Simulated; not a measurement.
Crystal: HfTaNO3.

```
Ta Hf O N
1.0
     3.52345    0.00000    0.00000
     0.00000    3.58959    0.00000
     0.00000    0.00000    5.29425
Ta Hf O N
1 1 3 1
Direct
  0.50000 0.50000 0.76067
  0.00000 0.00000 0.23807
  0.00000 0.50000 0.05921
  0.50000 0.00000 0.43836
  0.00000 0.50000 0.57461
  0.50000 0.00000 0.92908
```

The cell comes from a database or a generator and needn't be the stable form of this composition.

* Program: an electronic-structure code
* Task: single point
* Functional: PBE
* Potentials or basis: built-in PAW
* Cutoff: 420 eV (not typed: the program's choice for these potentials)
* k mesh: 8 × 8 × 5
* Occupations: fermi-dirac, width 0.05 eV
* Spin: no spin polarisation

On this cell: pressure 0.3 GPa; largest force 0.159 eV/Å; band gap on the k mesh 1.91 eV, indirect (least direct gap 2.03 eV).

The same run follows on a disturbed copy (atoms moved at random, drawn with an rms of 0.05 Å):

```
CELL_PARAMETERS angstrom
3.52345 0.00000 0.00000
0.00000 3.58959 0.00000
0.00000 0.00000 5.29425
ATOMIC_POSITIONS crystal
Ta 0.50520 0.49385 0.76074
Hf 0.01680 0.98690 0.24321
O 0.99699 0.51362 0.06624
O 0.51516 0.01057 0.44107
O 0.00616 0.50440 0.56858
N 0.49407 0.00682 0.93145
```

Question: What does the disturbed cell give?

Answer: The energy moves by +18.6 meV/atom; pressure 0.6 GPa; largest force 1.859 eV/Å; band gap on the k mesh 1.98 eV, indirect (least direct gap 2.05 eV).

Forces in eV/Å, atoms in the order of the input:
```
Ta   0.079  0.073  0.085
Hf   0.012  1.478  0.112
O   -0.059 -1.653 -0.847
O   -0.261  0.061  0.213
O    0.138  0.154  0.783
N    0.091 -0.113 -0.346
```

Stress tensor (GPa, compression positive):
```
0.45 0.16 0.30
0.16 1.17 2.61
0.30 2.61 0.03
```

Caveats: odd divisions of the mesh miss points on the zone boundary, where band edges often lie, so the gap on the mesh can be too wide; spin-orbit coupling is left out, which moves the levels of the heavy elements.

A k mesh can miss the band edges.

Of two timed runs behind this (PBE single point; inputs of 6 atoms), the shorter took 22 s of wall time and the longer 46 s, on 2 threads of Intel Xeon at 2.5 GHz (Skylake/Cascade Lake). Launch command: `dft run input.yaml --threads 2 --pin off --max-ram 5120MiB --backend cpu --events-out ev --progress --plain --runs-dir out`. The hosts were shared, and the program was a development build.
